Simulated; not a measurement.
Relaxation of a periodic cell of 23 atoms, Zr$_{4}$Si$_{2}$BO$_{16}$ (host ZrSiO4, host structure I4_1/amd, dopant B, one Si atom removed), to a largest force component of 0.03 eV/Å in at most 60 steps.

These are results of an electronic-structure code, DFT PBE, scalar-relativistic, plane waves, PAW, not measurements. Settings: PAW set soft_1, cutoff 420 eV, k mesh 2x2x2, gaussian smearing 0.02 eV, spin collinear.

```xyz
23
Lattice="6.6042 0.0000 0.0000 0.0000 6.6042 0.0000 0.0000 0.0000 5.9796" Properties=species:S:1:pos:R:3
Zr 0.028 3.292 1.530
Zr 0.011 -0.044 -0.003
Si 0.046 -0.025 3.048
Si 3.271 0.040 1.452
O 3.295 2.115 4.900
O 4.524 0.048 0.403
O 0.045 1.227 1.896
O 2.086 0.037 0.410
O 3.280 1.190 2.552
O 1.174 -0.024 4.038
O 3.335 5.352 2.608
O 2.139 3.282 1.091
Zr 3.264 0.037 4.480
Zr 3.237 3.360 2.962
B -0.028 3.333 4.514
O -0.015 5.404 1.942
O 1.164 3.269 3.381
O 3.281 4.524 4.931
O 5.358 3.332 3.380
O 0.010 4.545 5.609
O 4.527 3.246 1.069
O -0.005 2.096 5.497
O 5.384 -0.035 4.044
```

**Question.** Where does it end, and by what steps?

**Answer.** It converged. The force dipped under the threshold on the way, but the program's further checks kept it going. Limits of this set-up: coarse k mesh, a small cell, in which the defect meets its images, a typed lattice constant that wasn't relaxed here. After 11 steps the energy has fallen by 2.189 eV; O21 moved furthest, 0.58 Å.

| step | energy less start (eV) | largest force component (eV/Å) | accepted |
| --- | --- | --- | --- |
| 0 | 0.0000 | 4.647 | yes |
| 1 | -1.3068 | 2.786 | yes |
| 2 | -1.9153 | 0.893 | yes |
| 3 | -1.9958 | 0.428 | yes |
| 4 | -2.0522 | 0.362 | yes |
| 5 | -2.0924 | 0.249 | yes |
| 6 | -2.1414 | 0.488 | yes |
| 7 | -2.1755 | 0.190 | yes |
| 8 | -2.1857 | 0.093 | yes |
| 9 | -2.1877 | 0.080 | yes |
| 10 | -2.1888 | 0.022 | yes |
| 11 | -2.1888 | 0.022 | yes |

```xyz
23
Lattice="6.6042 0.0000 0.0000 0.0000 6.6042 0.0000 0.0000 0.0000 5.9796" Properties=species:S:1:pos:R:3
Zr 0.194 3.305 1.322
Zr 0.003 0.003 -0.114
Si 0.011 0.003 2.894
Si 3.319 0.003 1.432
O 3.262 2.077 4.868
O 4.546 0.004 0.359
O 0.009 1.225 1.814
O 2.091 0.002 0.351
O 3.303 1.217 2.527
O 1.227 0.002 3.983
O 3.303 5.393 2.526
O 2.184 3.306 1.161
Zr 3.311 0.003 4.441
Zr 3.122 3.305 3.087
B -0.025 3.305 4.544
O 0.008 5.386 1.814
O 0.936 3.306 3.444
O 3.267 4.534 4.867
O 5.180 3.303 3.920
O 0.038 4.463 5.444
O 4.687 3.304 1.622
O 0.040 2.148 5.444
O 5.395 0.003 3.982
```

Whether the end is a true minimum wasn't checked by a vibrational analysis.

Run time: 3.3 min on 4 threads of Arm Neoverse V1, on a shared host, peak memory 1.6 GiB.
